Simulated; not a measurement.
**InAs (P6_3mc): from the listed cell to zero pressure**

Aim: the volume at which the pressure of InAs (P6_3mc) vanishes.

Computed with an electronic-structure code (DFT PBE, scalar-relativistic, plane waves, PAW, unless a step's input says otherwise).

**1. The structure to begin with**

Symmetry: P6_3mc, No. 186, hexagonal system. Conventional cell: a = 4.311 Å, b = 4.311 Å, c = 7.089 Å, α = 90.00°, β = 90.00°, γ = 120.00°. In (site symmetry 3m) has 4 As at 2.64 to 2.65 Å as nearest neighbours. As (site symmetry 3m) is surrounded by 4 In at 2.64 to 2.65 Å.

Structure file:

```
CELL_PARAMETERS angstrom
4.31140 0.00000 0.00000
-2.15570 3.73378 0.00000
0.00000 0.00000 7.08879
ATOMIC_POSITIONS crystal
In 0.66667 0.33333 0.50059
In 0.33333 0.66667 0.00059
As 0.66667 0.33333 0.87491
As 0.33333 0.66667 0.37491
```

**2. First run, at the start cell**

File input.yaml:

```yaml
crystal:
  lattice:
    - [4.3113997005, 0.0, 0.0]
    - [-2.1556998503, 3.7337816665, 0.0]
    - [0.0, 0.0, 7.08878558]
  atoms:
    - { symbol: In, position: [0.66666667, 0.33333333, 0.50058814] }
    - { symbol: In, position: [0.33333333, 0.66666667, 0.00058814] }
    - { symbol: As, position: [0.66666667, 0.33333333, 0.87491186] }
    - { symbol: As, position: [0.33333333, 0.66666667, 0.37491186] }
basis:
  ecutwfc: 420
  ecutrho_ratio: 4
kpoints:
  mp_grid: { grid: [10, 10, 6] }
hamiltonian:
  xc: pbe
scf:
  occupations: { method: gaussian, width: 0.05 }
output:
  forces: true
  stress: true
  eigenvalues: true
relax:
  f_tol: 0.01
  max_steps: 60
  cell: { stress_tol: 0.04 }
```

Launch:

```console
$ dft run input.yaml --threads 2 --pin off --max-ram 5120MiB --backend cpu --events-out ev --progress --plain --runs-dir out
```

The program printed:

```text
Warning: RAYON_NUM_THREADS=2 ignored (pool sized by the plan → 2); use --threads N
Engine: dft, x86_64-unknown-linux-gnu
Pseudopotentials: kind: paw
Pseudopotential: In, paw, valence charge 13, recommended cutoff 420 eV (normal), In.paw
Pseudopotential: As, paw, valence charge 15, recommended cutoff 420 eV (normal), As.paw
Functional definition: PBE
  parameter kappa = 0.804
  parameter beta = 0.06672455060314922
  exchange = pbe_x(kappa = kappa, mu = beta*pi^2/3)
  correlation = pbe_c(beta = beta)
Crystal: 4 atoms, lattice volume = 114.114 Å³
Basis set: ecut = 420 eV, 2237 PW (Γ), exchange–correlation on 60×60×96 points (8 copies of the dense FFT grid, shifted against one another)
Bands: 34, of which v1, the nominal top of the filled ones, is band 28 counted from 1 (27 counted from 0)
Symmetry: 12 space group operations
Space group: P63mc (ITA 186), of the structure as read, at distance tolerance 4.9e-5 Å
k-points: 56 of 600 (time reversal used)
Non-local potential: In, projectors of the file, l = 0: 2, l = 1: 2, l = 2: 2, l = 3: 2
Non-local potential: As, projectors of the file, l = 0: 2, l = 1: 2, l = 2: 3, l = 3: 1
PAW form: soft (Blöchl's): semilocal exchange-correlation on the pseudo side does not see the compensation charge
PAW one-centre angular grid: In, 590 points (default); XC on 64 Gauss nodes
PAW one-centre angular grid: As, 590 points (default); XC on 64 Gauss nodes
Initial density: superposition of atomic densities (neutral atoms: chi_scale 0, normalization atom), corrected by the library's trained network
Initial wavefunctions: pseudopotential atomic-orbital guess
Functional: x = pbe(κ = 0.804, μ = 0.2195149727645171), c = pbe(β = 0.06672455060314922)
SCF iter   1: F=—  HF=-20908.884648 eV  |F-HF|=—  |Δ(HF+E_count)|=         —  Δρ=2.19e-3  dr2=1.18e-2  ethr=1.77e-3  ⟨swp⟩=6.5  Hψ=7750  notcnv=0
preconditioner: auto → Resta (q_TF=auto, 2.423 Å⁻¹)  ε∞=3.3  [insulator: Δε(μ)=0.643 eV  Ē_g=13.885 eV  σ=0.050 eV  W_gap=0.52  n_scr=22 (ndim 8)  ℏωp=20.9 eV  f_vac=0.106  D(μ)=0.09/eV (n_scr^D=0)  ε∞_Penn≈3.3]
SCF iter   2: F=—  HF=-20908.879070 eV  |F-HF|=—  |Δ(HF+E_count)|=   5.58e-3  Δρ=1.04e-3  dr2=1.95e-3  ethr=2.10e-5  ⟨swp⟩=2.0  Hψ=3424  notcnv=0  defer=13
SCF iter   3: F=—  HF=-20908.878728 eV  |F-HF|=—  |Δ(HF+E_count)|=   3.42e-4  Δρ=3.14e-4  dr2=2.16e-4  ethr=3.49e-6  ⟨swp⟩=2.3  Hψ=2597  notcnv=0  defer=14
SCF iter   4: F=—  HF=-20908.878777 eV  |F-HF|=—  |Δ(HF+E_count)|=   4.91e-5  Δρ=1.55e-4  dr2=3.88e-5  ethr=3.86e-7  ⟨swp⟩=2.0  Hψ=2161  notcnv=0  defer=14
SCF iter   5: F=—  HF=-20908.878813 eV  |F-HF|=—  |Δ(HF+E_count)|=   3.62e-5  Δρ=4.35e-5  dr2=3.48e-6  ethr=6.92e-8  ⟨swp⟩=2.0  Hψ=3392  notcnv=0  defer=14
SCF iter   6: F=—  HF=-20908.878815 eV  |F-HF|=—  |Δ(HF+E_count)|=   2.12e-6  Δρ=2.50e-5  dr2=5.60e-7  ethr=6.22e-9  ⟨swp⟩=2.0  Hψ=3392  notcnv=0  defer=14
SCF iter   7: F=-20908.878816 eV  HF=-20908.878816 eV  |F-HF|=2.12e-8  |Δ(HF+E_count)|=   6.18e-7  Δρ=5.88e-6  dr2=3.62e-8  ethr=1.79e-10  ⟨swp⟩=9.0  Hψ=8492  notcnv=0
SCF 1 converged in 7 iterations: F = -20908.878816 eV  dr2 = 3.62e-8
relax step   1: F+E_penalty+E_count = -20908.87881575 eV  Δ(F+E_penalty+E_count) = +0.000e0 eV  max|allowed force component| = 3.192e-3 eV/Å  Δτ_max = 0.0000 Å  P = +1.931 GPa  Ω = 114.114 Å³  (7 SCF iters, dr2 threshold 1.00e-7 eV, accepted)
Crystal: 4 atoms, lattice volume = 120.287 Å³
Basis set: ecut = 420 eV, 2335 PW (Γ), exchange–correlation on 60×60×96 points (8 copies of the dense FFT grid, shifted against one another)
Initial density: handed on by an earlier stage of this run
Initial wavefunctions: those handed on with the density
iter 1 solved again at ethr=8.54e-6 eV; its pass at ethr=3.10e-3 eV (dr2=4.79e-3 eV) is discarded
SCF iter   1: F=—  HF=-20908.897906 eV  |F-HF|=—  |Δ(HF+E_count)|=         —  Δρ=1.61e-3  dr2=4.48e-3  ethr=8.54e-6  ⟨swp⟩=2.9  Hψ=10490  notcnv=0
preconditioner: auto → Resta (q_TF=auto, 2.402 Å⁻¹)  ε∞=3.2  [insulator: Δε(μ)=0.568 eV  Ē_g=13.669 eV  σ=0.050 eV  W_gap=0.53  n_scr=34 (ndim 8)  ℏωp=20.3 eV  f_vac=0.123  D(μ)=0.09/eV (n_scr^D=0)  ε∞_Penn≈3.2]
SCF iter   2: F=—  HF=-20908.897535 eV  |F-HF|=—  |Δ(HF+E_count)|=   3.72e-4  Δρ=9.19e-4  dr2=1.41e-3  ethr=8.00e-6  ⟨swp⟩=1.5  Hψ=1936  notcnv=0
SCF iter   3: F=—  HF=-20908.897777 eV  |F-HF|=—  |Δ(HF+E_count)|=   2.42e-4  Δρ=2.09e-4  dr2=1.03e-4  ethr=2.51e-6  ⟨swp⟩=2.7  Hψ=3378  notcnv=0
SCF iter   4: F=—  HF=-20908.897794 eV  |F-HF|=—  |Δ(HF+E_count)|=   1.78e-5  Δρ=1.01e-4  dr2=2.15e-5  ethr=1.84e-7  ⟨swp⟩=2.0  Hψ=3473  notcnv=0
SCF iter   5: F=—  HF=-20908.897828 eV  |F-HF|=—  |Δ(HF+E_count)|=   3.39e-5  Δρ=2.89e-5  dr2=1.46e-6  ethr=3.84e-8  ⟨swp⟩=2.0  Hψ=3473  notcnv=0
SCF iter   6: F=-20908.897833 eV  HF=-20908.897833 eV  |F-HF|=1.49e-7  |Δ(HF+E_count)|=   4.51e-6  Δρ=1.06e-5  dr2=1.18e-7  ethr=7.14e-10  ⟨swp⟩=7.0  Hψ=8152  notcnv=0
SCF 2 converged in 6 iterations: F = -20908.897833 eV  dr2 = 1.18e-7
relax step   2: F+E_penalty+E_count = -20908.89783295 eV  Δ(F+E_penalty+E_count) = -1.902e-2 eV  max|allowed force component| = 1.908e-3 eV/Å  Δτ_max = 0.0007 Å  P = -0.745 GPa  Ω = 120.287 Å³  energy of the carried Pulay correction = -1.232e-3 eV  (6 SCF iters, dr2 threshold 4.00e-7 eV, accepted)
Crystal: 4 atoms, lattice volume = 118.503 Å³
Basis set: ecut = 420 eV, 2309 PW (Γ), exchange–correlation on 60×60×96 points (8 copies of the dense FFT grid, shifted against one another)
iter 1 solved again at ethr=6.45e-7 eV; its pass at ethr=3.10e-3 eV (dr2=3.61e-4 eV) is discarded
SCF iter   1: F=—  HF=-20908.902710 eV  |F-HF|=—  |Δ(HF+E_count)|=         —  Δρ=4.57e-4  dr2=3.42e-4  ethr=6.45e-7  ⟨swp⟩=3.0  Hψ=10015  notcnv=0
preconditioner: auto → Resta (q_TF=auto, 2.408 Å⁻¹)  ε∞=3.2  [insulator: Δε(μ)=0.604 eV  Ē_g=13.725 eV  σ=0.050 eV  W_gap=0.53  n_scr=22 (ndim 8)  ℏωp=20.5 eV  f_vac=0.106  D(μ)=0.09/eV (n_scr^D=0)  ε∞_Penn≈3.2]
SCF iter   2: F=—  HF=-20908.902665 eV  |F-HF|=—  |Δ(HF+E_count)|=   4.58e-5  Δρ=2.60e-4  dr2=1.08e-4  ethr=6.10e-7  ⟨swp⟩=1.4  Hψ=1931  notcnv=0
SCF iter   3: F=—  HF=-20908.902677 eV  |F-HF|=—  |Δ(HF+E_count)|=   1.20e-5  Δρ=5.75e-5  dr2=7.15e-6  ethr=1.92e-7  ⟨swp⟩=2.0  Hψ=3473  notcnv=0
SCF iter   4: F=—  HF=-20908.902678 eV  |F-HF|=—  |Δ(HF+E_count)|=   9.83e-7  Δρ=2.98e-5  dr2=1.70e-6  ethr=1.28e-8  ⟨swp⟩=2.0  Hψ=3473  notcnv=0
SCF iter   5: F=-20908.902680 eV  HF=-20908.902680 eV  |F-HF|=2.18e-7  |Δ(HF+E_count)|=   2.51e-6  Δρ=6.99e-6  dr2=8.70e-8  ethr=7.14e-10  ⟨swp⟩=3.4  Hψ=6946  notcnv=0
SCF 3 converged in 5 iterations: F = -20908.902680 eV  dr2 = 8.70e-8
relax step   3: F+E_penalty+E_count = -20908.90268033 eV  Δ(F+E_penalty+E_count) = -4.847e-3 eV  max|allowed force component| = 1.532e-3 eV/Å  Δτ_max = 0.0003 Å  P = -0.052 GPa  Ω = 118.503 Å³  energy of the carried Pulay correction = -8.830e-4 eV  (5 SCF iters, dr2 threshold 4.00e-7 eV, accepted)
Crystal: 4 atoms, lattice volume = 118.383 Å³
iter 1 solved again at ethr=1.00e-8 eV; its pass at ethr=3.10e-3 eV (dr2=5.61e-6 eV) is discarded
SCF iter   1: F=—  HF=-20908.902731 eV  |F-HF|=—  |Δ(HF+E_count)|=         —  Δρ=7.16e-5  dr2=4.96e-6  ethr=1.00e-8  ⟨swp⟩=3.5  Hψ=9866  notcnv=0
preconditioner: auto → Resta (q_TF=auto, 2.408 Å⁻¹)  ε∞=3.2  [insulator: Δε(μ)=0.608 eV  Ē_g=13.728 eV  σ=0.050 eV  W_gap=0.53  n_scr=22 (ndim 8)  ℏωp=20.5 eV  f_vac=0.109  D(μ)=0.09/eV (n_scr^D=0)  ε∞_Penn≈3.2]
SCF iter   2: F=—  HF=-20908.902719 eV  |F-HF|=—  |Δ(HF+E_count)|=   1.25e-5  Δρ=3.57e-5  dr2=1.53e-6  ethr=8.86e-9  ⟨swp⟩=2.0  Hψ=2913  notcnv=0
SCF iter   3: F=—  HF=-20908.902719 eV  |F-HF|=—  |Δ(HF+E_count)|=   1.58e-7  Δρ=6.82e-6  dr2=1.01e-7  ethr=2.73e-9  ⟨swp⟩=2.3  Hψ=2653  notcnv=0
SCF iter   4: F=—  HF=-20908.902719 eV  |F-HF|=—  |Δ(HF+E_count)|=   8.79e-8  Δρ=2.78e-6  dr2=1.52e-8  ethr=1.79e-10  ⟨swp⟩=2.0  Hψ=3473  notcnv=0
SCF iter   5: F=-20908.902719 eV  HF=-20908.902719 eV  |F-HF|=6.44e-9  |Δ(HF+E_count)|=   1.27e-8  Δρ=1.33e-6  dr2=2.96e-9  ethr=1.30e-11  ⟨swp⟩=4.1  Hψ=6827  notcnv=0
SCF 4 converged in 5 iterations: F = -20908.902719 eV  dr2 = 2.96e-9
relax step   4: F+E_penalty+E_count = -20908.90271893 eV  Δ(F+E_penalty+E_count) = -3.860e-5 eV  max|allowed force component| = 6.192e-3 eV/Å  Δτ_max = 0.0009 Å  P = -0.005 GPa  Ω = 118.383 Å³  energy of the carried Pulay correction = -8.592e-4 eV  (5 SCF iters, dr2 threshold 7.30e-9 eV, accepted)
Initial wavefunctions: pseudopotential atomic-orbital guess (no wavefunctions were taken with the density)
iter 1 solved again at ethr=4.27e-7 eV; its pass at ethr=3.10e-3 eV (dr2=2.39e-4 eV) is discarded
SCF iter   1: F=—  HF=-20908.903567 eV  |F-HF|=—  |Δ(HF+E_count)|=         —  Δρ=5.63e-5  dr2=6.70e-7  ethr=4.27e-7  ⟨swp⟩=2.9  Hψ=11741  notcnv=0
SCF iter   2: F=—  HF=-20908.903565 eV  |F-HF|=—  |Δ(HF+E_count)|=   1.44e-6  Δρ=2.63e-5  dr2=1.49e-7  ethr=1.20e-9  ⟨swp⟩=2.0  Hψ=3467  notcnv=0
SCF iter   3: F=—  HF=-20908.903569 eV  |F-HF|=—  |Δ(HF+E_count)|=   3.24e-6  Δρ=7.87e-6  dr2=1.72e-8  ethr=2.65e-10  ⟨swp⟩=2.3  Hψ=2523  notcnv=0
SCF iter   4: F=—  HF=-20908.903569 eV  |F-HF|=—  |Δ(HF+E_count)|=   2.49e-7  Δρ=6.41e-7  dr2=6.18e-10  ethr=3.07e-11  ⟨swp⟩=2.0  Hψ=3473  notcnv=0
SCF iter   5: F=—  HF=-20908.903569 eV  |F-HF|=—  |Δ(HF+E_count)|=  5.46e-10  Δρ=2.87e-7  dr2=7.72e-11  ethr=1.10e-12  ⟨swp⟩=2.0  Hψ=3473  notcnv=0
SCF iter   6: F=-20908.903569 eV  HF=-20908.903569 eV  |F-HF|=1.82e-11  |Δ(HF+E_count)|=  8.15e-10  Δρ=7.00e-8  dr2=7.36e-12  ethr=1.00e-12  ⟨swp⟩=6.0  Hψ=8233  notcnv=0
SCF 5 converged in 6 iterations: F = -20908.903569 eV  dr2 = 7.36e-12
relax step   5: F+E_penalty+E_count = -20908.90356886 eV  Δ(F+E_penalty+E_count) = -8.499e-4 eV  max|allowed force component| = 6.179e-3 eV/Å  Δτ_max = 0.0000 Å  P = -0.006 GPa  Ω = 118.383 Å³  stress off target by 7.85e-3 GPa  SCF on the basis re-selected at this cell (its energy is not comparable with the rows above)  (6 SCF iters)
basis re-selected at this cell: Δ(F+E_penalty+E_count) = -8.499e-4 eV, ΔP = -0.001 GPa vs the last step (what re-selecting the basis moved, of the pressure what is left beyond the Pulay correction that the steps carried, after the strain that the cell walked since its last selection, with what the two solves' SCF thresholds leave and, on support functions, any second-order correction that the steps lacked; it is no measure of the basis error at this ecutwfc). This SCF's stress stands 7.85e-3 GPa from its target on what of the cell is left free (relax.cell.stress_tol is 4.00e-2 GPa) and its largest allowed force component is 6.18e-3 eV/Å (relax.f_tol is 1.00e-2 eV/Å): within both
SCF converged after 6 iterations
Free energy (F): -20908.903569 eV
Harris-Foulkes:  -20908.903569 eV  (|F-HF|=1.82e-11)
Internal energy: -20908.903457 eV  (E = F + TS)
E sigma→0 (E₀):  -20908.903513 eV
Entropy (-TS):   -0.000112 eV (-0.028 meV/atom)
Fermi energy:    7.017268 eV
--- Per-component energies (eV) ---
  E_band       = -665.771946
  E_kinetic    = 690.660579
  E_local      = -6746.065834  (includes V_loc(G=0)·N_el)
  E_nonlocal   = -606.687868
  E_hartree    = 3248.104478
  E_xc         = -587.693173
  E_vxc        = -355.363694  (∫ρ·V_xc dr)
  E_paw        = -11981.367254  (= ΣΔE_a)
  E_vpaw       = -144.524155  (= ΣTr[D̂ρ^β])
  E_aug_tail   = 0.000069  (compensation charges beyond the density's cutoff)
  E_ewald      = -4925.854453
  E_smearing   = -0.000112  (= −TS)
  E_closure    = -0.000000  (closes the sum)
  Σ components = -20908.903569   (vs F -20908.903569, Δ=0.00e0)
--- Forces (eV/Å), atoms counted from 1 ---
  atom   1  In    -0.00000000     0.00000000    -0.00617911
  atom   2  In     0.00000000    -0.00000000    -0.00617911
  atom   3  As    -0.00000000     0.00000000     0.00617901
  atom   4  As     0.00000000    -0.00000000     0.00617901
  max |Σ_I F_I| component: 1.97e-7 eV/Å
--- Stress (GPa, compression-positive) ---
       -0.007847      -0.000000      -0.000000
       -0.000000      -0.007847      -0.000000
       -0.000000      -0.000000      -0.001704
  P = ⅓ Tr σ = -0.0058 GPa (-0.058 kbar)
--- Band table (eV; the first three rows and the last of 56) ---
  k-point 0: bands = ["-27.9273", "-27.9272", "-27.9255", "-27.9255", "-27.9255", "-27.9255", "-27.9198", "-27.9198", "-27.9196", "-27.9196", "-7.3937", "-7.3003", "-7.2970", "-7.2970", "-7.2812", "-7.2812", "-7.2102", "-7.2102", "-7.1923", "-7.1923", "-4.4823", "-3.2157", "1.5333", "6.0625", "6.0625", "6.4835", "6.9209", "7.0148", "7.0148", "7.6224", "10.7478", "10.7478", "11.0300", "12.2281"]
  k-point 1: bands = ["-27.9273", "-27.9272", "-27.9255", "-27.9255", "-27.9255", "-27.9255", "-27.9198", "-27.9198", "-27.9196", "-27.9196", "-7.3877", "-7.3068", "-7.2961", "-7.2961", "-7.2825", "-7.2825", "-7.2088", "-7.2088", "-7.1933", "-7.1933", "-4.4190", "-3.3364", "1.7788", "5.5576", "6.1153", "6.1153", "6.9357", "6.9357", "7.6909", "7.6985", "10.8258", "10.8258", "10.9102", "12.0828"]
  k-point 2: bands = ["-27.9272", "-27.9272", "-27.9255", "-27.9255", "-27.9255", "-27.9255", "-27.9197", "-27.9197", "-27.9196", "-27.9196", "-7.3711", "-7.3244", "-7.2937", "-7.2937", "-7.2858", "-7.2858", "-7.2051", "-7.2051", "-7.1962", "-7.1962", "-4.2358", "-3.6257", "2.4364", "4.4310", "6.2656", "6.2656", "6.7346", "6.7346", "7.8835", "8.2019", "11.0442", "11.0442", "11.0456", "11.7448"]
  k-point 55: bands = ["-27.9271", "-27.9271", "-27.9255", "-27.9255", "-27.9255", "-27.9255", "-27.9196", "-27.9196", "-27.9195", "-27.9195", "-7.4158", "-7.4158", "-7.2618", "-7.2618", "-7.2580", "-7.2580", "-7.2063", "-7.2063", "-7.2005", "-7.2005", "-2.8619", "-2.8619", "1.5375", "1.5375", "4.1580", "4.1580", "5.6372", "5.6372", "9.0673", "9.0673", "11.5942", "11.5942", "12.2283", "12.2283"]
--- Relaxed structure (4 steps of the walk, 4 accepted, 1 SCFs on fresh bases) ---
  F+E_penalty+E_count = -20908.90356886 eV   max|allowed force component| = 6.179e-3 eV/Å   (the final SCF, on the basis selected at the relaxed cell)
  cell:  # Å, volume = 118.3832 Å³
    - [4.36514036208838, 2.922731455573929e-11, -5.706342515089371e-35]
    - [-2.1825701810695017, 3.7803224446387262, 7.203889739473928e-34]
    - [-9.38234479503626e-35, 1.3135282713050761e-33, 7.174028331625966]
  atoms:
    - { symbol: In, position: [0.6666666666666667, 0.33333333333333326, 0.5005625678736517] }
    - { symbol: In, position: [0.3333333333333333, 0.6666666666666665, 0.0005625678736517931] }
    - { symbol: As, position: [0.6666666666666667, 0.33333333333333326, 0.8749374321263481] }
    - { symbol: As, position: [0.3333333333333333, 0.6666666666666665, 0.3749374321263482] }
```

Run time: 58 s. Hardware: 2 threads of Intel Xeon Platinum 8259CL at 2.50GHz (Skylake/Cascade Lake), shared host; peak memory 0.53 GiB.

How the relaxation went:

```tsv
step	energy from step 1 (meV/atom)	largest force component (eV/Å)	pressure (GPa)	volume (Å³/atom)
1	0.0	0.003	1.93	28.529
2	-4.8	0.002	-0.74	30.072
3	-6.0	0.002	-0.05	29.626
4	-6.0	0.006	0.00	29.596
5	-6.2	0.006	-0.01	29.596
```

Step 1 is the start. Step 5 repeats the geometry before it on a plane-wave basis chosen anew for the final cell, which shifts the energy by -0.2 meV/atom. The run keeps the 12 symmetry operations that it found, so it can't reach a distortion that breaks them.

This gives: volume 29.596 Å³/atom, pressure -0.01 GPa, no gap.

**3. Summary of results**

| quantity | value |
| --- | --- |
| volume | 29.596 Å³/atom |
| pressure | -0.01 GPa |
| conventional cell | a = 4.365 Å, b = 4.365 Å, c = 7.174 Å, α = 90.00°, β = 90.00°, γ = 120.00° |
| gap on the mesh | none (metal) |

The volume went from 28.53 to 29.60 Å³/atom (+3.7 %), where 0.01 GPa is left.

Real InAs has a narrow gap, which semilocal functionals close or nearly close; near the undistorted cell a metallic reading is the functional's, not the solid's.
